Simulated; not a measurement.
# ClH₇OSi₃: single points with varied inputs, part 2 of 2

Gaussian basis; the settings change from run to run.

### Step 7. PBE0-DH/6-31++G**

This run has density fitting with cc-pVTZ-jkfit, the search for lower states set to full.

in.yaml reads:

```yaml
crystal:
  periodic: [false, false, false]
  atoms:
    - {symbol: O, position_ang: [-1.739706, 0.617225, -0.925103]}
    - {symbol: Si, position_ang: [-0.190704, 0.494613, -0.381895]}
    - {symbol: Si, position_ang: [-0.069965, 0.489749, 1.961661]}
    - {symbol: Si, position_ang: [0.741518, -1.368374, -1.446491]}
    - {symbol: Cl, position_ang: [0.896486, 2.166334, -0.970796]}
    - {symbol: H, position_ang: [-2.270629, 1.352259, -0.611159]}
    - {symbol: H, position_ang: [1.352406, 0.489491, 2.392902]}
    - {symbol: H, position_ang: [-0.748147, -0.713432, 2.515904]}
    - {symbol: H, position_ang: [-0.743654, 1.707456, 2.492069]}
    - {symbol: H, position_ang: [0.696717, -1.188842, -2.920804]}
    - {symbol: H, position_ang: [-0.002051, -2.599813, -1.068920]}
    - {symbol: H, position_ang: [2.154631, -1.501667, -1.003567]}
basis:
  gaussian: {orbitals: "6-31++G**", fitting: {mean_field: cc-pVTZ-jkfit}}
hamiltonian: {xc: {name: PBE0-DH}}
scf: {lower_state_search: full}
```

Run with:

```bash
$ dft run in.yaml --threads 2 --pin off --events-out ev --progress --plain --max-ram 32768MiB --backend cpu
```

Log, cut to the lines that bear on the results:

```text
Functional definition: PBE0-DH
  name "PBE0-DH"
  cite "Brémond & Adamo, J. Chem. Phys. 135, 024106 (2011) doi:10.1063/1.3604569"
  cite "Perdew, Burke & Ernzerhof, Phys. Rev. Lett. 77, 3865 (1996) doi:10.1103/PhysRevLett.77.3865"
[...]
773 factors; integrals over basis functions are off by at most 2.3e-1 eV
[...]
mean field -38295.72444095 eV, -1407.3419154307 hartree, gradient 5.3e-6 eV, S^2 0.000000; 0 other end points of the search recorded, 0 dependent functions left out
21 core orbitals not correlated: weight in the atoms' cores, before any rotation towards them, 1.000 or more for the frozen orbitals, at most 0.000 for the correlated occupied ones
reference -38295.72449411 eV, -1407.3419173842 hartree; 16, 16 occupied and 116, 116 virtual orbitals, 773 factors
second order -20.47139671 eV of doubles, -0.00000000 eV of singles
Total energy: -38298.28341870 eV, -1407.4359561284 hartree
```

Run time: 4.9 s. Hardware: 2 threads, shared host.

### Step 8. CAM-B3LYP/aug-cc-pVTZ

This run has atoms shaken by 0.15 Å, a point charge of 0.50 e beside it, D4 dispersion.

in.yaml reads:

```yaml
crystal:
  periodic: [false, false, false]
  atoms:
    - {symbol: O, position_ang: [-1.953810, 0.520035, -1.152108]}
    - {symbol: Si, position_ang: [-0.151655, 0.464522, -0.378479]}
    - {symbol: Si, position_ang: [-0.121798, 0.293772, 2.047250]}
    - {symbol: Si, position_ang: [1.040532, -1.481325, -1.601123]}
    - {symbol: Cl, position_ang: [0.939272, 1.987451, -1.097715]}
    - {symbol: H, position_ang: [-2.148014, 1.398702, -0.467165]}
    - {symbol: H, position_ang: [1.416170, 0.561965, 2.675151]}
    - {symbol: H, position_ang: [-0.662939, -0.692004, 2.235934]}
    - {symbol: H, position_ang: [-0.522229, 1.806327, 2.423697]}
    - {symbol: H, position_ang: [0.751078, -1.392472, -3.086567]}
    - {symbol: H, position_ang: [-0.403976, -2.641355, -1.015977]}
    - {symbol: H, position_ang: [2.014157, -1.430523, -0.988890]}
basis:
  gaussian: {orbitals: aug-cc-pVTZ, point_charges: [{charge: 0.50, position_ang: [6.895, 0.327, -0.634]}]}
hamiltonian: {xc: {name: CAM-B3LYP}, dispersion: d4}
output: {forces: true}
```

Run with:

```bash
$ dft run in.yaml --threads 2 --pin off --events-out ev --progress --plain --max-ram 32768MiB --backend cuda --devices 0, --max-vram 18GiB
```

Log, cut to the lines that bear on the results:

```text
Functional definition: CAM-B3LYP
  name "CAM-B3LYP"
  cite "Yanai, Tew & Handy, Chem. Phys. Lett. 393, 51 (2004) doi:10.1016/j.cplett.2004.06.011"
  cite "Iikura, Tsuneda, Yanai & Hirao, J. Chem. Phys. 115, 3540 (2001) doi:10.1063/1.1383587"
  cite "Becke, Phys. Rev. A 38, 3098 (1988) doi:10.1103/PhysRevA.38.3098"
  cite "Lee, Yang & Parr, Phys. Rev. B 37, 785 (1988) doi:10.1103/PhysRevB.37.785"
  cite "Vosko, Wilk & Nusair, Can. J. Phys. 58, 1200 (1980) doi:10.1139/p80-159"
[...]
  # Exact exchange under (alpha + beta erf(omega r))/r, Becke's under what is left of 1/r.
[...]
2067 factors; their error is unknown
714 factors; integrals over basis functions are off by at most 3.1e-5 eV
[...]
mean field -38313.83750366 eV, -1408.0075582076 hartree, gradient 1.6e-5 eV, S^2 0.000000; 0 other end points of the search recorded, 0 dependent functions left out
[...]
Atom 2 at    -0.121798     0.293772     2.047250 Å, force     8.555555    14.775298    -2.633794 eV/Å
Atom 3 at     1.040532    -1.481325    -1.601123 Å, force   -15.959001    -0.463499    -4.868682 eV/Å
Atom 4 at     0.939272     1.987451    -1.097715 Å, force     0.567536     1.651199    -0.235815 eV/Å
Atom 5 at    -2.148014     1.398702    -0.467165 Å, force    -0.088680    -3.507855    -3.180206 eV/Å
Atom 6 at     1.416170     0.561965     2.675151 Å, force    -1.899471    -1.061649    -1.031874 eV/Å
Atom 7 at    -0.662939    -0.692004     2.235934 Å, force    -6.658245   -11.600741     3.073313 eV/Å
Atom 8 at    -0.522229     1.806327     2.423697 Å, force    -0.460246    -1.874303    -0.083299 eV/Å
Atom 9 at     0.751078    -1.392472    -3.086567 Å, force     0.820953    -0.017038     0.688114 eV/Å
Atom 10 at    -0.403976    -2.641355    -1.015977 Å, force     2.832386     1.415738    -0.877285 eV/Å
Atom 11 at     2.014157    -1.430523    -0.988890 Å, force    11.354170    -0.209028     6.183992 eV/Å
Dipole moment:     0.196274    -0.112449     0.485473 e Å
```

Run time: 15 s. Hardware: 1 × H100 (card shared with other runs) with 2 threads, shared host; peak host memory 1 GiB.

Largest force 17.276 eV/Å, dipole 2.57 D.

### Step 9. HSE06/STO-3G

This run has finite nuclei, D3(BJ) with three-body dispersion.

in.yaml reads:

```yaml
crystal:
  periodic: [false, false, false]
  atoms:
    - {symbol: O, position_ang: [-1.739706, 0.617225, -0.925103]}
    - {symbol: Si, position_ang: [-0.190704, 0.494613, -0.381895]}
    - {symbol: Si, position_ang: [-0.069965, 0.489749, 1.961661]}
    - {symbol: Si, position_ang: [0.741518, -1.368374, -1.446491]}
    - {symbol: Cl, position_ang: [0.896486, 2.166334, -0.970796]}
    - {symbol: H, position_ang: [-2.270629, 1.352259, -0.611159]}
    - {symbol: H, position_ang: [1.352406, 0.489491, 2.392902]}
    - {symbol: H, position_ang: [-0.748147, -0.713432, 2.515904]}
    - {symbol: H, position_ang: [-0.743654, 1.707456, 2.492069]}
    - {symbol: H, position_ang: [0.696717, -1.188842, -2.920804]}
    - {symbol: H, position_ang: [-0.002051, -2.599813, -1.068920]}
    - {symbol: H, position_ang: [2.154631, -1.501667, -1.003567]}
basis:
  gaussian: {orbitals: STO-3G, nuclear_model: gaussian}
hamiltonian: {xc: {name: HSE06}, dispersion: d3bjatm}
output: {forces: true}
```

Run with:

```bash
$ dft run in.yaml --threads 2 --pin off --events-out ev --progress --plain --max-ram 32768MiB --backend cpu
```

Log, cut to the lines that bear on the results:

```text
Functional definition: HSE06
  name "HSE06"
  cite "Heyd, Scuseria & Ernzerhof, J. Chem. Phys. 118, 8207 (2003) doi:10.1063/1.1564060"
  cite "Krukau, Vydrov, Izmaylov & Scuseria, J. Chem. Phys. 125, 224106 (2006) doi:10.1063/1.2404663"
  cite "Heyd & Scuseria, J. Chem. Phys. 120, 7274 (2004) doi:10.1063/1.1668634"
  cite "Ernzerhof & Perdew, J. Chem. Phys. 109, 3313 (1998) doi:10.1063/1.476928"
  cite "Perdew, Burke & Ernzerhof, Phys. Rev. Lett. 77, 3865 (1996) doi:10.1103/PhysRevLett.77.3865"
  parent pbe
[...]
  # The whole range is PBE's own exchange, as in plane waves. The composition of these papers is wPBEh.
[...]
544 factors; integrals over basis functions are off by at most 4.7e-5 eV
93 factors; integrals over basis functions are off by at most 2.2e-7 eV
[...]
Atom 2 at    -0.069965     0.489749     1.961661 Å, force     0.037257     0.083007    -0.131688 eV/Å
Atom 3 at     0.741518    -1.368374    -1.446491 Å, force    -0.091333     0.217498     0.102512 eV/Å
Atom 4 at     0.896486     2.166334    -0.970796 Å, force     0.626517     1.032226    -0.398051 eV/Å
Atom 5 at    -2.270629     1.352259    -0.611159 Å, force    -1.038793     2.360293     1.321627 eV/Å
Atom 6 at     1.352406     0.489491     2.392902 Å, force    -1.015440    -0.011665    -0.234712 eV/Å
Atom 7 at    -0.748147    -0.713432     2.515904 Å, force     0.492250     0.858762    -0.372984 eV/Å
Atom 8 at    -0.743654     1.707456     2.492069 Å, force     0.497851    -0.911812    -0.315358 eV/Å
Atom 9 at     0.696717    -1.188842    -2.920804 Å, force     0.053043    -0.184716     1.022233 eV/Å
Atom 10 at    -0.002051    -2.599813    -1.068920 Å, force     0.535530     0.857201    -0.279322 eV/Å
Atom 11 at     2.154631    -1.501667    -1.003567 Å, force    -1.006451     0.051696    -0.343073 eV/Å
Dipole moment:    -0.329477    -0.349509     0.297029 e Å
```

Run time: 2.1 s. Hardware: 2 threads, shared host.

Largest force 3.330 eV/Å, dipole 2.71 D.

### Step 10. B3LYP5/def2-SVP

This run has a point charge of 1.00 e beside it, relativity set to none.

in.yaml, as its differences from that of step 9:

```diff
@@ -16,4 +16,3 @@
 basis:
-  gaussian: {orbitals: STO-3G, nuclear_model: gaussian}
-hamiltonian: {xc: {name: HSE06}, dispersion: d3bjatm}
-output: {forces: true}
+  gaussian: {orbitals: def2-SVP, point_charges: [{charge: 1.00, position_ang: [5.184, -0.087, 0.676]}]}
+hamiltonian: {xc: {name: B3LYP5}, pseudopotentials: {relativity: none}}
```

Same command.

Log, cut to the lines that bear on the results:

```text
Functional definition: B3LYP5
  name "B3LYP5"
  cite "Stephens, Devlin, Chabalowski & Frisch, J. Phys. Chem. 98, 11623 (1994) doi:10.1021/j100096a001"
  cite "Becke, Phys. Rev. A 38, 3098 (1988) doi:10.1103/PhysRevA.38.3098"
  cite "Lee, Yang & Parr, Phys. Rev. B 37, 785 (1988) doi:10.1103/PhysRevB.37.785"
  cite "Vosko, Wilk & Nusair, Can. J. Phys. 58, 1200 (1980) doi:10.1139/p80-159"
[...]
1147 factors; integrals over basis functions are off by at most 1.2e-3 eV
[...]
mean field -38300.35291839 eV, -1407.5120088391 hartree, gradient 7.0e-5 eV, S^2 0.000000; 0 other end points of the search recorded, 0 dependent functions left out
reference -38300.35321856 eV, -1407.5120198702 hartree; 37, 37 occupied and 84, 84 virtual orbitals, 1147 factors
Total energy: -38300.35321856 eV, -1407.5120198702 hartree
```

Run time: 6 s. Hardware: 2 threads, shared host.

### Step 11. All runs side by side

```tsv
level	charge	multiplicity	geometry	functions	energy (eV)	time
wPBEh/ANO-RCC-VTZP	0	1	relaxed	264	-38397.267	25 s
r2SCAN50/cc-pVDZ	0	1	relaxed, point charge	121	-38313.787	33 s
B2GP-PLYP/cc-pVTZ	-1	2	relaxed	264	-38300.690	3.6 min
revPBE0/cc-pVDZ	0	1	shaken	121	-38311.411	10 s
PBEsol/aug-pcseg-2	-1	2	scaled	407	-38231.873	33 s
PBE0-DH/6-31++G**	0	1	relaxed	153	-38298.283	4.9 s
CAM-B3LYP/aug-cc-pVTZ	0	1	shaken, point charge	407	-38314.195	15 s
HSE06/STO-3G	0	1	relaxed	48	-37864.043	2.1 s
B3LYP5/def2-SVP	0	1	relaxed, point charge	121	-38300.353	6 s
```

### Step 12. What came out

The summary covers parts 1 to 2.

| quantity | value |
| --- | --- |
| runs | 9 |
| quickest | HSE06/STO-3G, 2.1 s |
| slowest | B2GP-PLYP/cc-pVTZ, 3.6 min |
| spread of total energies, same state and geometry | 533.2 eV |

In words: B2GP-PLYP/cc-pVTZ took 105 times as long as HSE06/STO-3G. The jobs differ in tasks and options as well as level. Total energies at one charge and spin differ by 533 eV between levels, so only differences within one level mean anything. Some of these runs are scalar-relativistic and others not, which shifts the totals of all-electron atoms past neon by eV; core potentials, where a basis has them, take the core out of the total altogether. At the PBE0-D4/def2-TZVP geometry and in the same state, runs without warnings or point charges leave forces up to 3.33 eV/Å (HSE06/STO-3G).

Hardware for the timed runs behind this: 2 threads (processor not recorded), plus one NVIDIA H100 GPU for 2 of the runs. Some GPUs were shared, and the program was a development build.
